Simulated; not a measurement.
Crystal: SrMg.

```
Sr Mg
1.0
     2.04181    1.17884    5.52242
    -2.04181    1.17884    5.52242
     0.00000   -2.35768    5.52242
Sr Mg
1 1
Direct
  0.50000 0.50000 0.50000
  0.00000 0.00000 0.00000
```

The cell comes from a database or a generator and needn't be the stable form of this composition.

* Program: an electronic-structure code
* Task: single point
* Functional: PBE
* Potentials or basis: built-in PAW
* Cutoff: 420 eV (not typed: the program's choice for these potentials)
* k mesh: 8 × 8 × 8
* Occupations: fermi-dirac, width 0.05 eV
* Spin: no spin polarisation

On this cell: pressure 0.1 GPa; largest force under 0.003 eV/Å; band gap on the k mesh none (metal or under the smearing width).

The same run follows on a disturbed copy (atoms moved at random, drawn with an rms of 0.05 Å):

```
CELL_PARAMETERS angstrom
2.04181 1.17884 5.52242
-2.04181 1.17884 5.52242
0.00000 -2.35768 5.52242
ATOMIC_POSITIONS crystal
Sr 0.50239 0.50627 0.49609
Mg 0.98942 0.00566 0.99673
```

Question: What changes?

Answer: The energy (extrapolated to zero smearing) moves by +2.9 meV/atom; pressure 0.1 GPa; largest force 0.152 eV/Å; band gap on the k mesh none (metal or under the smearing width).

Forces on the atoms (eV/Å):
```
Sr  -0.022 -0.015 -0.149
Mg   0.022  0.015  0.149
```

Stress tensor (GPa, compression positive):
```
-0.25 -0.01  0.01
-0.01 -0.23  0.01
 0.01  0.01  0.87
```

Of two timed runs behind this (PBE single point; inputs of 2 atoms), the shorter took 1.9 s of wall time and the longer 9.4 s, on 2 threads of Arm Neoverse V2. Launch command: `dft run input.yaml --threads 2 --pin off --max-ram 5120MiB --backend cpu --events-out ev --progress --plain --runs-dir out`. The hosts were shared with other jobs. The program was a development build.
